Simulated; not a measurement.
# CH2SeTe: single points with varied inputs

How do the results and run time of CH2SeTe respond when the settings are drawn wide?

Program: an electronic-structure code, Gaussian basis. Level of theory: the settings change from run to run. These are calculated values, not measurements.

## Step 1: The geometry

The structure was relaxed beforehand with PBE0-D4 in a triple-zeta def2 set. Te takes a core potential in def2 sets; no spin-orbit term is included.

5 atoms, charge 0, spin multiplicity 1.

Atoms are counted from 1 here; the program's logs count them from 0.

Bond lengths: Se1–C2 1.756 Å, C2–Te3 2.061 Å, C2–H4 1.088 Å, Te3–H5 1.663 Å. Angles: Se1–C2–Te3 124.9°, Se1–C2–H4 121.3°, Te3–C2–H4 113.7°, C2–Te3–H5 94.5°.

## Step 2: wB97/x2c-TZVPPall

Options: relativity set to none, the search for lower states set to full.

Contents of in.yaml:

```yaml
crystal:
  periodic: [false, false, false]
  atoms:
    - {symbol: Se, position_ang: [-0.829864, -1.965371, -0.888549]}
    - {symbol: C, position_ang: [-0.258869, -0.564381, 0.001995]}
    - {symbol: Te, position_ang: [0.648283, 1.081865, -0.842655]}
    - {symbol: H, position_ang: [-0.362918, -0.500381, 1.083142]}
    - {symbol: H, position_ang: [0.853268, 1.874569, 0.604666]}
basis:
  gaussian: {orbitals: x2c-TZVPPall}
hamiltonian: {xc: {name: wB97}, pseudopotentials: {relativity: none}}
scf: {lower_state_search: full}
output: {forces: true}
```

On the command line:

```sh
$ dft run in.yaml --threads 2 --pin off --events-out ev --progress --plain --max-ram 4352MiB
```

The log of the run, shortened:

```text
Functional definition: wB97
  name "wB97"
  cite "Chai & Head-Gordon, J. Chem. Phys. 128, 084106 (2008) doi:10.1063/1.2834918"
  cite "Becke, J. Chem. Phys. 107, 8554 (1997) doi:10.1063/1.475007"
[...]
  # The coefficients of nought are those of the uniform gas.
[...]
      + integral(e_c_pw_opposite_spin*poly(b97_u_opposite, 1, cos1, cos2, cos3, cos4))
1178 factors; their error is unknown
281 factors; integrals over basis functions are off by at most 2.2e-5 eV
[...]
mean field -242269.71024114 eV, -8903.2476350543 hartree, gradient 3.5e-5 eV, S^2 0.000000; 0 other end points of the search recorded, 0 dependent functions left out
[...]
reference -242269.71023315 eV, -8903.2476347605 hartree; 47, 47 occupied and 120, 120 virtual orbitals, 1178 factors
WARN: the results are in doubt because the basis set is contracted for relativity, which is off
Total energy: -242269.71023315 eV, -8903.2476347605 hartree
Atom 0 at    -0.829864    -1.965371    -0.888549 Å, force     0.440888     1.583173     2.646681 eV/Å
Atom 1 at    -0.258869    -0.564381     0.001995 Å, force     5.503314     9.423842    -7.335187 eV/Å
Atom 2 at     0.648283     1.081865    -0.842655 Å, force    -3.380225    -2.950994    15.546547 eV/Å
Atom 3 at    -0.362918    -0.500381     1.083142 Å, force    -0.932301    -1.906597     0.037040 eV/Å
Atom 4 at     0.853268     1.874569     0.604666 Å, force    -1.631676    -6.149425   -10.895082 eV/Å
Dipole moment:     0.155941     0.386576     0.258246 e Å
In doubt: the basis set is contracted for relativity, which is off
```

It took 8.5 s on 2 threads of Arm Neoverse V2, shared host.

Largest force 16.181 eV/Å, dipole 2.36 D. The log holds a warning on this run.

## Step 3: BHLYP/def2-SVP

Options: finite nuclei, D3(BJ) with three-body dispersion, the search for lower states set to full.

Changes to in.yaml since step 2:

```diff
@@ -9,4 +9,4 @@
 basis:
-  gaussian: {orbitals: x2c-TZVPPall}
-hamiltonian: {xc: {name: wB97}, pseudopotentials: {relativity: none}}
+  gaussian: {orbitals: def2-SVP, nuclear_model: gaussian}
+hamiltonian: {xc: {name: BHLYP}, dispersion: d3bjatm}
 scf: {lower_state_search: full}
```

Launched as before.

The log of the run, shortened:

```text
Functional definition: BHLYP
  name "BHLYP"
  cite "Becke, J. Chem. Phys. 98, 1372 (1993) doi:10.1063/1.464304"
  cite "Becke, Phys. Rev. A 38, 3098 (1988) doi:10.1103/PhysRevA.38.3098"
  cite "Lee, Yang & Parr, Phys. Rev. B 37, 785 (1988) doi:10.1103/PhysRevB.37.785"
[...]
890 factors; integrals over basis functions are off by at most 5.6e-4 eV
[...]
mean field -73699.13098583 eV, -2708.3931086639 hartree, gradient 3.9e-5 eV, S^2 0.000000; 0 other end points of the search recorded, 0 dependent functions left out
[...]
reference -73699.13112995 eV, -2708.3931139605 hartree; 33, 33 occupied and 49, 49 virtual orbitals, 890 factors
Total energy: -73699.37501611 eV, -2708.4020766114 hartree
Atom 0 at    -0.829864    -1.965371    -0.888549 Å, force     0.075133     0.190935     0.144628 eV/Å
Atom 1 at    -0.258869    -0.564381     0.001995 Å, force    -0.193664    -0.412790    -0.063688 eV/Å
Atom 2 at     0.648283     1.081865    -0.842655 Å, force     0.154331     0.294854    -0.085274 eV/Å
Atom 3 at    -0.362918    -0.500381     1.083142 Å, force    -0.023684    -0.033276     0.061713 eV/Å
Atom 4 at     0.853268     1.874569     0.604666 Å, force    -0.012116    -0.039723    -0.057380 eV/Å
Dipole moment:     0.176457     0.413227     0.197920 e Å
```

It took 1.9 s on 2 threads of Arm Neoverse V2, shared host.

Largest force 0.460 eV/Å, dipole 2.36 D.

## Step 4: wPBEh/def2-TZVPP

This run has multiplicity 3, atoms shaken by 0.03 Å, a point charge of 0.50 e beside it, high accuracy.

Contents of in.yaml:

```yaml
crystal:
  periodic: [false, false, false]
  atoms:
    - {symbol: Se, position_ang: [-0.840461, -1.950372, -0.861647]}
    - {symbol: C, position_ang: [-0.293303, -0.569647, 0.037412]}
    - {symbol: Te, position_ang: [0.622228, 1.075783, -0.833153]}
    - {symbol: H, position_ang: [-0.378391, -0.467611, 1.107732]}
    - {symbol: H, position_ang: [0.837315, 1.887030, 0.575192]}
basis:
  gaussian: {orbitals: def2-TZVPP, point_charges: [{charge: 0.50, position_ang: [5.095, -0.210, 0.725]}]}
magnetization: {spin_polarized: true, initial_magnetization: 2}
hamiltonian: {xc: {name: wPBEh}}
accuracy: high
```

Same command.

The log of the run, shortened:

```text
Functional definition: wPBEh
  name "wPBEh"
  cite "Heyd, Scuseria & Ernzerhof, J. Chem. Phys. 118, 8207 (2003) doi:10.1063/1.1564060"
  cite "Krukau, Vydrov, Izmaylov & Scuseria, J. Chem. Phys. 125, 224106 (2006) doi:10.1063/1.2404663"
  cite "Heyd & Scuseria, J. Chem. Phys. 120, 7274 (2004) doi:10.1063/1.1668634"
  cite "Ernzerhof & Perdew, J. Chem. Phys. 109, 3313 (1998) doi:10.1063/1.476928"
  cite "Perdew, Burke & Ernzerhof, Phys. Rev. Lett. 77, 3865 (1996) doi:10.1103/PhysRevLett.77.3865"
  parent pbe
[...]
2681 factors; integrals over basis functions are off by at most 4.3e-9 eV
103 factors; integrals over basis functions are off by at most 1.3e-9 eV
[...]
mean field -73701.21771225 eV, -2708.4697944454 hartree, gradient 6.9e-8 eV, S^2 2.007862; 3 other end points of the search recorded, 0 dependent functions left out
reference -73701.21771519 eV, -2708.4697945538 hartree; 34, 32 occupied and 123, 125 virtual orbitals, 2681 factors
Total energy: -73701.21771519 eV, -2708.4697945538 hartree
```

It took 24 s on 2 threads of Arm Neoverse V2, shared host; peak memory 1 GiB.

⟨S²⟩ 2.008.

## Step 5: wPBEh/def2-SVPD

This run has charge +1, multiplicity 2.

Contents of in.yaml:

```yaml
crystal:
  periodic: [false, false, false]
  atoms:
    - {symbol: Se, position_ang: [-0.829864, -1.965371, -0.888549]}
    - {symbol: C, position_ang: [-0.258869, -0.564381, 0.001995]}
    - {symbol: Te, position_ang: [0.648283, 1.081865, -0.842655]}
    - {symbol: H, position_ang: [-0.362918, -0.500381, 1.083142]}
    - {symbol: H, position_ang: [0.853268, 1.874569, 0.604666]}
basis:
  gaussian: {orbitals: def2-SVPD}
total_charge: 1
magnetization: {spin_polarized: true, initial_magnetization: 1}
hamiltonian: {xc: {name: wPBEh}}
```

Same command.

The log of the run, shortened:

```text
Functional definition: wPBEh
  name "wPBEh"
  cite "Heyd, Scuseria & Ernzerhof, J. Chem. Phys. 118, 8207 (2003) doi:10.1063/1.1564060"
  cite "Krukau, Vydrov, Izmaylov & Scuseria, J. Chem. Phys. 125, 224106 (2006) doi:10.1063/1.2404663"
  cite "Heyd & Scuseria, J. Chem. Phys. 120, 7274 (2004) doi:10.1063/1.1668634"
  cite "Ernzerhof & Perdew, J. Chem. Phys. 109, 3313 (1998) doi:10.1063/1.476928"
  cite "Perdew, Burke & Ernzerhof, Phys. Rev. Lett. 77, 3865 (1996) doi:10.1103/PhysRevLett.77.3865"
  parent pbe
[...]
1196 factors; integrals over basis functions are off by at most 1.3e-3 eV
105 factors; integrals over basis functions are off by at most 1.3e-5 eV
[...]
mean field -73685.17120460 eV, -2707.8800961660 hartree, gradient 1.9e-5 eV, S^2 0.762740; 5 other end points of the search recorded, 0 dependent functions left out
reference -73685.17125612 eV, -2707.8800980596 hartree; 33, 32 occupied and 79, 80 virtual orbitals, 1196 factors
Total energy: -73685.17125612 eV, -2707.8800980596 hartree
```

Wall time 9 s (2 threads of Arm Neoverse V2, shared host); peak memory 0.4 GiB.

⟨S²⟩ 0.763.

## Step 6: CAM-B3LYP/def2-mTZVPP

Options: high accuracy.

Changes to in.yaml since step 5:

```diff
@@ -9,5 +9,4 @@
 basis:
-  gaussian: {orbitals: def2-SVPD}
-total_charge: 1
-magnetization: {spin_polarized: true, initial_magnetization: 1}
-hamiltonian: {xc: {name: wPBEh}}
+  gaussian: {orbitals: def2-mTZVPP}
+hamiltonian: {xc: {name: CAM-B3LYP}}
+accuracy: high
```

The command is unchanged.

The log of the run, shortened:

```text
Functional definition: CAM-B3LYP
  name "CAM-B3LYP"
  cite "Yanai, Tew & Handy, Chem. Phys. Lett. 393, 51 (2004) doi:10.1016/j.cplett.2004.06.011"
  cite "Iikura, Tsuneda, Yanai & Hirao, J. Chem. Phys. 115, 3540 (2001) doi:10.1063/1.1383587"
  cite "Becke, Phys. Rev. A 38, 3098 (1988) doi:10.1103/PhysRevA.38.3098"
  cite "Lee, Yang & Parr, Phys. Rev. B 37, 785 (1988) doi:10.1103/PhysRevB.37.785"
  cite "Vosko, Wilk & Nusair, Can. J. Phys. 58, 1200 (1980) doi:10.1139/p80-159"
[...]
  # Exact exchange under (alpha + beta erf(omega r))/r, Becke's under what is left of 1/r.
[...]
2016 factors; integrals over basis functions are off by at most 4.5e-9 eV
405 factors; integrals over basis functions are off by at most 2.2e-9 eV
[...]
mean field -73714.02532703 eV, -2708.9404656075 hartree, gradient 7.5e-8 eV, S^2 0.000000; 0 other end points of the search recorded, 0 dependent functions left out
reference -73714.02534316 eV, -2708.9404662002 hartree; 33, 33 occupied and 68, 68 virtual orbitals, 2016 factors
Total energy: -73714.02534316 eV, -2708.9404662002 hartree
```

Run time: 5.5 s. Hardware: 2 threads of Arm Neoverse V2, shared host; peak memory 0.46 GiB.

## Step 7: RPA/STO-3G

This run has charge +1, multiplicity 2, restricted open-shell orbitals, the search for lower states set to full.

Changes to in.yaml since step 6:

```diff
@@ -9,4 +9,7 @@
 basis:
-  gaussian: {orbitals: def2-mTZVPP}
-hamiltonian: {xc: {name: CAM-B3LYP}}
-accuracy: high
+  gaussian: {orbitals: STO-3G}
+total_charge: 1
+magnetization: {spin_polarized: false, initial_magnetization: 1}
+hamiltonian: {xc: {name: HF}}
+correlation: {method: rpa}
+scf: {lower_state_search: full}
```

Same command.

The log of the run, shortened:

```text
Functional definition: HF
  name "HF"
  cite "Fock, Z. Phys. 61, 126 (1930) doi:10.1007/BF01340294"
  parent pbe
[...]
568 factors; integrals over basis functions are off by at most 2.6e-5 eV
[...]
mean field -243786.94851950 eV, -8959.0051133628 hartree, gradient 1.3e-6 eV, S^2 0.750000; 16 other end points of the search recorded, 0 dependent functions left out
[...]
28 core orbitals not correlated: weight in the atoms' cores, before any rotation towards them, 1.000 or more for the frozen orbitals, at most 0.000 for the correlated occupied ones
reference -243786.94851950 eV, -8959.0051133628 hartree; 19, 18 occupied and 5, 6 virtual orbitals, 568 factors
Total energy: -243790.66724977 eV, -8959.1417741797 hartree
```

Wall time 6 s (2 threads of Arm Neoverse V2, shared host).

## Step 8: PBEsol/def2-SVP

This run has finite nuclei, a point charge of 1.00 e beside it, D3(BJ) dispersion, high accuracy.

Changes to in.yaml since step 7:

```diff
@@ -9,7 +9,4 @@
 basis:
-  gaussian: {orbitals: STO-3G}
-total_charge: 1
-magnetization: {spin_polarized: false, initial_magnetization: 1}
-hamiltonian: {xc: {name: HF}}
-correlation: {method: rpa}
-scf: {lower_state_search: full}
+  gaussian: {orbitals: def2-SVP, nuclear_model: gaussian, point_charges: [{charge: 1.00, position_ang: [3.970, -0.602, 0.550]}]}
+hamiltonian: {xc: {name: PBEsol}, dispersion: d3bj}
+accuracy: high
```

Launched as before.

The log of the run:

```text
Functional definition: PBEsol
  name "PBEsol"
  cite "Perdew et al., Phys. Rev. Lett. 100, 136406 (2008) doi:10.1103/PhysRevLett.100.136406"
  cite "Perdew, Burke & Ernzerhof, Phys. Rev. Lett. 77, 3865 (1996) doi:10.1103/PhysRevLett.77.3865"
  parent pbesol
  exchange = pbesol_x
  correlation = pbesol_c
1775 factors; integrals over basis functions are off by at most 4.6e-9 eV
mean field evaluation 1: about -73627.8023 eV, gradient 5.5e1 eV
mean field evaluation 2: about -73594.2784 eV, gradient 1.1e2 eV
mean field evaluation 4: about -73634.9760 eV, gradient 8.5e0 eV
mean field evaluation 8: about -73635.2569 eV, gradient 4.1e-1 eV
mean field evaluation 16: about -73635.2575 eV, gradient 5.2e-5 eV
mean field -73635.25753358 eV, -2706.0458025888 hartree, gradient 2.3e-8 eV, S^2 0.000000; 0 other end points of the search recorded, 0 dependent functions left out
reference -73635.25753615 eV, -2706.0458026833 hartree; 33, 33 occupied and 49, 49 virtual orbitals, 1775 factors
Total energy: -73635.31815535 eV, -2706.0480303977 hartree
```

Run time: 2.7 s. Hardware: 2 threads of Arm Neoverse V2, shared host.

## Step 9: B3LYP5/def2-mTZVPP

Changes to in.yaml since step 8:

```diff
@@ -9,4 +9,4 @@
 basis:
-  gaussian: {orbitals: def2-SVP, nuclear_model: gaussian, point_charges: [{charge: 1.00, position_ang: [3.970, -0.602, 0.550]}]}
-hamiltonian: {xc: {name: PBEsol}, dispersion: d3bj}
-accuracy: high
+  gaussian: {orbitals: def2-mTZVPP}
+hamiltonian: {xc: {name: B3LYP5}}
+output: {forces: true}
```

Launched as before.

The log of the run, shortened:

```text
Functional definition: B3LYP5
  name "B3LYP5"
  cite "Stephens, Devlin, Chabalowski & Frisch, J. Phys. Chem. 98, 11623 (1994) doi:10.1021/j100096a001"
  cite "Becke, Phys. Rev. A 38, 3098 (1988) doi:10.1103/PhysRevA.38.3098"
  cite "Lee, Yang & Parr, Phys. Rev. B 37, 785 (1988) doi:10.1103/PhysRevB.37.785"
  cite "Vosko, Wilk & Nusair, Can. J. Phys. 58, 1200 (1980) doi:10.1139/p80-159"
[...]
1013 factors; integrals over basis functions are off by at most 9.4e-4 eV
[...]
mean field -73708.08023830 eV, -2708.7219876265 hartree, gradient 2.5e-5 eV, S^2 0.000000; 0 other end points of the search recorded, 0 dependent functions left out
[...]
reference -73708.08045513 eV, -2708.7219955947 hartree; 33, 33 occupied and 68, 68 virtual orbitals, 1013 factors
Total energy: -73708.08045513 eV, -2708.7219955947 hartree
Atom 0 at    -0.829864    -1.965371    -0.888549 Å, force    -0.181476    -0.428620    -0.216453 eV/Å
Atom 1 at    -0.258869    -0.564381     0.001995 Å, force    -0.077937    -0.044216     0.446961 eV/Å
Atom 2 at     0.648283     1.081865    -0.842655 Å, force     0.241894     0.422362    -0.289097 eV/Å
Atom 3 at    -0.362918    -0.500381     1.083142 Å, force    -0.003852    -0.016708    -0.032491 eV/Å
Atom 4 at     0.853268     1.874569     0.604666 Å, force     0.021372     0.067183     0.091080 eV/Å
Dipole moment:     0.195374     0.445208     0.171150 e Å
```

It took 2 s on 2 threads of Arm Neoverse V2, shared host.

Largest force 0.566 eV/Å, dipole 2.48 D.

## Step 10: All runs side by side

```csv
level,charge,multiplicity,geometry,functions,energy (eV),time
wB97/x2c-TZVPPall,0,1,relaxed,167,-242269.710,8.5 s
BHLYP/def2-SVP,0,1,relaxed,82,-73699.375,1.9 s
wPBEh/def2-TZVPP,0,3,"shaken, point charge",157,-73701.218,24 s
wPBEh/def2-SVPD,1,2,relaxed,112,-73685.171,9 s
CAM-B3LYP/def2-mTZVPP,0,1,relaxed,101,-73714.025,5.5 s
RPA/STO-3G,1,2,relaxed,52,-243790.667,6 s
PBEsol/def2-SVP,0,1,"relaxed, point charge",82,-73635.318,2.7 s
B3LYP5/def2-mTZVPP,0,1,relaxed,101,-73708.080,2 s
```

## Step 11: Outcome

```
                                         quantity                   value
                                             runs                       8
                                         quickest   BHLYP/def2-SVP, 1.9 s
                                          slowest  wPBEh/def2-TZVPP, 24 s
spread of total energies, same state and geometry             168570.3 eV
                  dipole, same state and geometry          2.36 to 2.48 D
```

What this shows: wPBEh/def2-TZVPP took 13 times as long as BHLYP/def2-SVP. The jobs differ in tasks and options as well as level. The totals spread over 168570 eV; they can't be compared across methods or bases. At the PBE0-D4/def2-TZVP geometry and in the same state, runs without warnings or point charges leave forces up to 0.57 eV/Å (B3LYP5/def2-mTZVPP).
